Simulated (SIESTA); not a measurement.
The system is ZrB.

```
Zr B
1.0
     0.00000    2.32500    2.32500
     2.32500    0.00000    2.32500
     2.32500    2.32500    0.00000
Zr B
1 1
Direct
  0.00000 0.00000 0.00000
  0.50000 0.50000 0.50000
```

Base run:

```yaml
Program: SIESTA 5.4.2
Functional: PBEsol
Potentials_or_basis: PseudoDojo 0.4 standard (PBEsol files)
Basis: DZP (energy shift 0.003 Ry; two zetas on semicore shells)
Grid_cutoff: 800 Ry
Energy_shift: 0.003 Ry
k_mesh: 10 × 10 × 10
Occupations: fermi-dirac, width 0.05 eV
Spin: no spin polarisation
```

Its results: band gap on the k mesh none (metal or under the smearing width); pressure 30.4 GPa.

Task: The run is repeated on the same cell with these changes: functional from PBEsol to AM05. What comes out?

Result: Band gap on the k mesh none (metal or under the smearing width); pressure 29.5 GPa.

Caveats: the pressure on the cell as given is tens of GPa; the basis of atomic orbitals isn't converged, which shifts pressures, moduli and gaps; the potentials were made for another functional, which shifts forces and pressure (some runs).

Wall time of the runs with 2 atoms in the input: AM05 band structure, 71 s on one thread of Arm Neoverse V2; PBEsol single point, 88 s on one thread of Arm Neoverse V1. The times give a sense of scale, and aren't a controlled comparison. The hosts were shared with other jobs, which can slow a run.
